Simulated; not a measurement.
# C₃H₉ClGeOSe: a spread of methods and bases

How do the results and run time of C₃H₉ClGeOSe respond when the settings are drawn wide?

Program: an electronic-structure code, Gaussian basis. Level of theory: the settings change from run to run. These are calculated values, not measurements.

### 1 The relaxed structure

The geometry comes from an earlier relaxation with PBE0-D4 in a triple-zeta def2 set; it is a stationary point, not always the lowest conformer.

SMILES `C[O][Ge]([CH3])([Cl])[Se]C`, 16 atoms, charge 0, spin multiplicity 1.

Atoms are counted from 1 here; the program's logs count them from 0.

Bond lengths: C1–O2 1.413 Å, C1–H8 1.095 Å, C1–H9 1.092 Å, C1–H10 1.096 Å, O2–Ge3 1.762 Å, Ge3–C4 1.930 Å, Ge3–Cl5 2.174 Å, Ge3–Se6 2.344 Å, C4–H11 1.090 Å, C4–H12 1.090 Å, C4–H13 1.090 Å, Se6–C7 1.957 Å, C7–H14 1.087 Å, C7–H15 1.088 Å, C7–H16 1.089 Å. Angles: O2–C1–H8 111.4°, O2–C1–H9 107.5°, O2–C1–H10 112.0°, H8–C1–H9 108.7°, H8–C1–H10 108.5°, H9–C1–H10 108.6°, C1–O2–Ge3 120.9°, O2–Ge3–C4 106.7°, O2–Ge3–Cl5 108.3°, O2–Ge3–Se6 107.8°, C4–Ge3–Cl5 108.4°, C4–Ge3–Se6 117.4°, Cl5–Ge3–Se6 107.9°, Ge3–C4–H11 109.0°, Ge3–C4–H12 109.0°, Ge3–C4–H13 109.9°, H11–C4–H12 109.9°, H11–C4–H13 109.5° and more.

As a file:

```xyz
16
C3H9ClGeOSe
C    -0.3476   -0.8608   -2.6258
O    -0.5207   -1.3805   -1.3238
Ge    0.0461   -0.4905    0.0879
C    -0.1699   -1.6621    1.6064
Cl    2.1667   -0.0825   -0.1663
Se   -1.0801    1.5642    0.1407
C     0.2027    2.5443    1.2461
H     0.7115   -0.8188   -2.9014
H    -0.8633   -1.5291   -3.3180
H    -0.7731    0.1439   -2.7266
H    -1.2243   -1.9193    1.7083
H     0.4177   -2.5658    1.4437
H     0.1720   -1.1622    2.5122
H     1.1922    2.4905    0.7989
H     0.2150    2.1529    2.2608
H    -0.1449    3.5759    1.2570
```

### 2 r2SCAN50/cc-pVDZ

This run has charge +1, multiplicity 2, a grid of angular degree 47.

in.yaml reads:

```yaml
crystal:
  periodic: [false, false, false]
  atoms:
    - {symbol: C, position_ang: [-0.347566, -0.860801, -2.625835]}
    - {symbol: O, position_ang: [-0.520706, -1.380482, -1.323833]}
    - {symbol: Ge, position_ang: [0.046055, -0.490482, 0.087851]}
    - {symbol: C, position_ang: [-0.169891, -1.662122, 1.606428]}
    - {symbol: Cl, position_ang: [2.166697, -0.082479, -0.166322]}
    - {symbol: Se, position_ang: [-1.080069, 1.564230, 0.140693]}
    - {symbol: C, position_ang: [0.202707, 2.544282, 1.246121]}
    - {symbol: H, position_ang: [0.711510, -0.818847, -2.901353]}
    - {symbol: H, position_ang: [-0.863329, -1.529147, -3.317987]}
    - {symbol: H, position_ang: [-0.773089, 0.143874, -2.726616]}
    - {symbol: H, position_ang: [-1.224334, -1.919343, 1.708310]}
    - {symbol: H, position_ang: [0.417727, -2.565754, 1.443650]}
    - {symbol: H, position_ang: [0.172037, -1.162183, 2.512158]}
    - {symbol: H, position_ang: [1.192154, 2.490453, 0.798852]}
    - {symbol: H, position_ang: [0.214978, 2.152940, 2.260836]}
    - {symbol: H, position_ang: [-0.144880, 3.575890, 1.257027]}
basis:
  gaussian: {orbitals: cc-pVDZ, final_grid: {core_spheres: 20, valence_spheres: 16, degree: 47}}
total_charge: 1
magnetization: {spin_polarized: true, initial_magnetization: 1}
hamiltonian: {xc: {name: r2SCAN50}}
output: {forces: true}
```

Command:

```console
> dft run in.yaml --threads 4 --pin off --events-out ev --progress --plain --max-ram 66560MiB --backend cpu
```

Output, cut to the lines that bear on the results:

```text
Functional definition: r2SCAN50
  name "r2SCAN50"
  cite "Bursch, Neugebauer, Ehlert & Grimme, J. Chem. Phys. 156, 134105 (2022) doi:10.1063/5.0086040"
  cite "Furness, Kaplan, Ning, Perdew & Sun, J. Phys. Chem. Lett. 11, 8208 (2020) doi:10.1021/acs.jpclett.0c02405"
  cite "Furness, Kaplan, Ning, Perdew & Sun, J. Phys. Chem. Lett. 11, 9248 (2020) doi:10.1021/acs.jpclett.0c03077"
  parent r2scan
[...]
1756 factors; integrals over basis functions are off by at most 1.2e-3 eV
[...]
mean field -139681.22489435 eV, -5133.1903355326 hartree, gradient 5.2e-5 eV, S^2 0.756647; 2 other end points of the search recorded, 0 dependent functions left out
[...]
reference -139681.22490194 eV, -5133.1903358115 hartree; 59, 58 occupied and 114, 115 virtual orbitals, 1756 factors
Total energy: -139681.22490194 eV, -5133.1903358115 hartree
Atom 0 at    -0.347566    -0.860801    -2.625835 Å, force     0.133512    -0.127022    -0.242119 eV/Å
Atom 1 at    -0.520706    -1.380482    -1.323833 Å, force     0.029245     0.948486     0.545361 eV/Å
Atom 2 at     0.046055    -0.490482     0.087851 Å, force     1.606602    -2.922878    -0.468415 eV/Å
Atom 3 at    -0.169891    -1.662122     1.606428 Å, force    -0.421755     0.746354     0.164851 eV/Å
Atom 4 at     2.166697    -0.082479    -0.166322 Å, force    -0.889718     0.284277     0.045235 eV/Å
Atom 5 at    -1.080069     1.564230     0.140693 Å, force     0.093191     1.200920     0.441349 eV/Å
Atom 6 at     0.202707     2.544282     1.246121 Å, force    -0.408900     0.389596    -0.300278 eV/Å
Atom 7 at     0.711510    -0.818847    -2.901353 Å, force    -0.088895    -0.031165     0.058091 eV/Å
Atom 8 at    -0.863329    -1.529147    -3.317987 Å, force     0.028092     0.085158     0.107686 eV/Å
Atom 9 at    -0.773089     0.143874    -2.726616 Å, force    -0.074764    -0.010416    -0.027308 eV/Å
Atom 10 at    -1.224334    -1.919343     1.708310 Å, force    -0.002355    -0.065032     0.007083 eV/Å
Atom 11 at     0.417727    -2.565754     1.443650 Å, force     0.089659     0.107128    -0.277698 eV/Å
Atom 12 at     0.172037    -1.162183     2.512158 Å, force     0.022230    -0.065359     0.045495 eV/Å
Atom 13 at     1.192154     2.490453     0.798852 Å, force     0.074849    -0.246219    -0.158500 eV/Å
Atom 14 at     0.214978     2.152940     2.260836 Å, force    -0.107495    -0.279578     0.059356 eV/Å
Atom 15 at    -0.144880     3.575890     1.257027 Å, force    -0.083498    -0.014251    -0.000189 eV/Å
Dipole moment:    -0.450205     0.845831     0.568246 e Å
```

Wall time 32 s (4 threads, shared host).

Largest force 3.368 eV/Å, ⟨S²⟩ 0.757.

### 3 r2SCAN0/ANO-RCC-VTZP

Set apart from the defaults: relativity set to scalar.

in.yaml, as its differences from that of step 2:

```diff
@@ -20,6 +20,4 @@
 basis:
-  gaussian: {orbitals: cc-pVDZ, final_grid: {core_spheres: 20, valence_spheres: 16, degree: 47}}
-total_charge: 1
-magnetization: {spin_polarized: true, initial_magnetization: 1}
-hamiltonian: {xc: {name: r2SCAN50}}
+  gaussian: {orbitals: ANO-RCC-VTZP}
+hamiltonian: {xc: {name: r2SCAN0}, pseudopotentials: {relativity: scalar}}
 output: {forces: true}
```

Command:

```console
> dft run in.yaml --threads 4 --pin off --events-out ev --progress --plain --max-ram 66560MiB --backend cuda --devices 0, --max-vram 37GiB
```

Output, cut to the lines that bear on the results:

```text
Functional definition: r2SCAN0
  name "r2SCAN0"
  cite "Bursch, Neugebauer, Ehlert & Grimme, J. Chem. Phys. 156, 134105 (2022) doi:10.1063/5.0086040"
  cite "Furness, Kaplan, Ning, Perdew & Sun, J. Phys. Chem. Lett. 11, 8208 (2020) doi:10.1021/acs.jpclett.0c02405"
  cite "Furness, Kaplan, Ning, Perdew & Sun, J. Phys. Chem. Lett. 11, 9248 (2020) doi:10.1021/acs.jpclett.0c03077"
  parent r2scan
[...]
2766 factors; their error is unknown
[...]
mean field -141100.20127439 eV, -5185.3367556823 hartree, gradient 1.1e-5 eV, S^2 0.000000; 0 other end points of the search recorded, 0 dependent functions left out
[...]
reference -141100.20129756 eV, -5185.3367565337 hartree; 59, 59 occupied and 307, 307 virtual orbitals, 2766 factors
Total energy: -141100.20129756 eV, -5185.3367565337 hartree
Relativity: scalar
[...]
Atom 6 at     0.202707     2.544282     1.246121 Å, force     0.112463     0.067575     0.087685 eV/Å
Atom 7 at     0.711510    -0.818847    -2.901353 Å, force    -0.186845    -0.017844     0.069771 eV/Å
Atom 8 at    -0.863329    -1.529147    -3.317987 Å, force     0.094380     0.118373     0.148326 eV/Å
Atom 9 at    -0.773089     0.143874    -2.726616 Å, force     0.066249    -0.185259     0.037933 eV/Å
Atom 10 at    -1.224334    -1.919343     1.708310 Å, force     0.182461     0.057188    -0.040323 eV/Å
Atom 11 at     0.417727    -2.565754     1.443650 Å, force    -0.097184     0.166222     0.008569 eV/Å
Atom 12 at     0.172037    -1.162183     2.512158 Å, force    -0.053428    -0.071317    -0.173637 eV/Å
Atom 13 at     1.192154     2.490453     0.798852 Å, force    -0.191769     0.003693     0.069980 eV/Å
Atom 14 at     0.214978     2.152940     2.260836 Å, force    -0.011403     0.061887    -0.187862 eV/Å
Atom 15 at    -0.144880     3.575890     1.257027 Å, force     0.041482    -0.194079    -0.015317 eV/Å
Dipole moment:    -0.095818     0.112171     0.285423 e Å
```

Run time: 19 s. Hardware: 1 × H100 (card shared with other runs) with 4 threads, shared host.

Largest force 0.277 eV/Å, dipole 1.54 D.

### 4 r2SCANh/aug-cc-pVDZ

in.yaml, as its differences from that of step 3:

```diff
@@ -20,4 +20,3 @@
 basis:
-  gaussian: {orbitals: ANO-RCC-VTZP}
-hamiltonian: {xc: {name: r2SCAN0}, pseudopotentials: {relativity: scalar}}
-output: {forces: true}
+  gaussian: {orbitals: aug-cc-pVDZ}
+hamiltonian: {xc: {name: r2SCANh}}
```

Command:

```console
> dft run in.yaml --threads 4 --pin off --events-out ev --progress --plain --max-ram 66560MiB --backend cpu
```

Output, cut to the lines that bear on the results:

```text
Functional definition: r2SCANh
  name "r2SCANh"
  cite "Bursch, Neugebauer, Ehlert & Grimme, J. Chem. Phys. 156, 134105 (2022) doi:10.1063/5.0086040"
  cite "Furness, Kaplan, Ning, Perdew & Sun, J. Phys. Chem. Lett. 11, 8208 (2020) doi:10.1021/acs.jpclett.0c02405"
  cite "Furness, Kaplan, Ning, Perdew & Sun, J. Phys. Chem. Lett. 11, 9248 (2020) doi:10.1021/acs.jpclett.0c03077"
  parent r2scan
[...]
2689 factors; their error is unknown
[...]
mean field -139692.46829751 eV, -5133.6035229778 hartree, gradient 3.3e-5 eV, S^2 0.000000; 0 other end points of the search recorded, 0 dependent functions left out
reference -139692.46833325 eV, -5133.6035242909 hartree; 59, 59 occupied and 213, 213 virtual orbitals, 2689 factors
Total energy: -139692.46833325 eV, -5133.6035242909 hartree
```

Run time: 24 s. Hardware: 4 threads, shared host.

### 5 revPBE/def2-mTZVP

This run has charge +1, multiplicity 2, density fitting with cc-pVTZ-jkfit, the search for lower states set to off.

in.yaml, as its differences from that of step 4:

```diff
@@ -20,3 +20,7 @@
 basis:
-  gaussian: {orbitals: aug-cc-pVDZ}
-hamiltonian: {xc: {name: r2SCANh}}
+  gaussian: {orbitals: def2-mTZVP, fitting: {mean_field: cc-pVTZ-jkfit}}
+total_charge: 1
+magnetization: {spin_polarized: true, initial_magnetization: 1}
+hamiltonian: {xc: {name: revPBE}}
+scf: {lower_state_search: off}
+output: {forces: true}
```

The command is unchanged.

Output, cut to the lines that bear on the results:

```text
Functional definition: revPBE
  name "revPBE"
  cite "Zhang & Yang, Phys. Rev. Lett. 80, 890 (1998) doi:10.1103/PhysRevLett.80.890"
  cite "Perdew, Burke & Ernzerhof, Phys. Rev. Lett. 77, 3865 (1996) doi:10.1103/PhysRevLett.77.3865"
[...]
1121 factors; integrals over basis functions are off by at most 1.2e-1 eV
[...]
mean field -139677.69751274 eV, -5133.0607066495 hartree, gradient 2.9e-6 eV, S^2 0.752314; 0 other end points of the search recorded, 0 dependent functions left out
[...]
reference -139677.69757529 eV, -5133.0607089481 hartree; 59, 58 occupied and 143, 144 virtual orbitals, 1121 factors
Total energy: -139677.69757529 eV, -5133.0607089481 hartree
Atom 0 at    -0.347566    -0.860801    -2.625835 Å, force    -0.114056    -0.249450    -0.579611 eV/Å
Atom 1 at    -0.520706    -1.380482    -1.323833 Å, force    -0.660508    -0.509976    -0.272988 eV/Å
[...]
Atom 8 at    -0.863329    -1.529147    -3.317987 Å, force    -0.065654    -0.167542    -0.135313 eV/Å
Atom 9 at    -0.773089     0.143874    -2.726616 Å, force    -0.076216     0.466408    -0.007147 eV/Å
Atom 10 at    -1.224334    -1.919343     1.708310 Å, force    -0.258094    -0.143294     0.091476 eV/Å
Atom 11 at     0.417727    -2.565754     1.443650 Å, force     0.188430    -0.158956    -0.162964 eV/Å
Atom 12 at     0.172037    -1.162183     2.512158 Å, force     0.093714     0.062222     0.254201 eV/Å
Atom 13 at     1.192154     2.490453     0.798852 Å, force     0.274718    -0.137060    -0.110858 eV/Å
Atom 14 at     0.214978     2.152940     2.260836 Å, force    -0.011245    -0.206829     0.346198 eV/Å
Atom 15 at    -0.144880     3.575890     1.257027 Å, force    -0.135085     0.248659     0.061860 eV/Å
Dipole moment:    -0.374329     0.468245     0.266427 e Å
Checks for a lower state left out: stability, starts, cluster_reference, orbital_swaps, neighbouring_geometries, increment
```

Run time: 8.5 s. Hardware: 4 threads, shared host.

Largest force 1.947 eV/Å, ⟨S²⟩ 0.752.

(Part 1 of 2 ends here.)

Hardware for the timed runs behind this: 4 threads (processor not recorded), plus one NVIDIA H100 GPU for 3 of the runs. Some GPUs were shared with other jobs. The program was a development build.
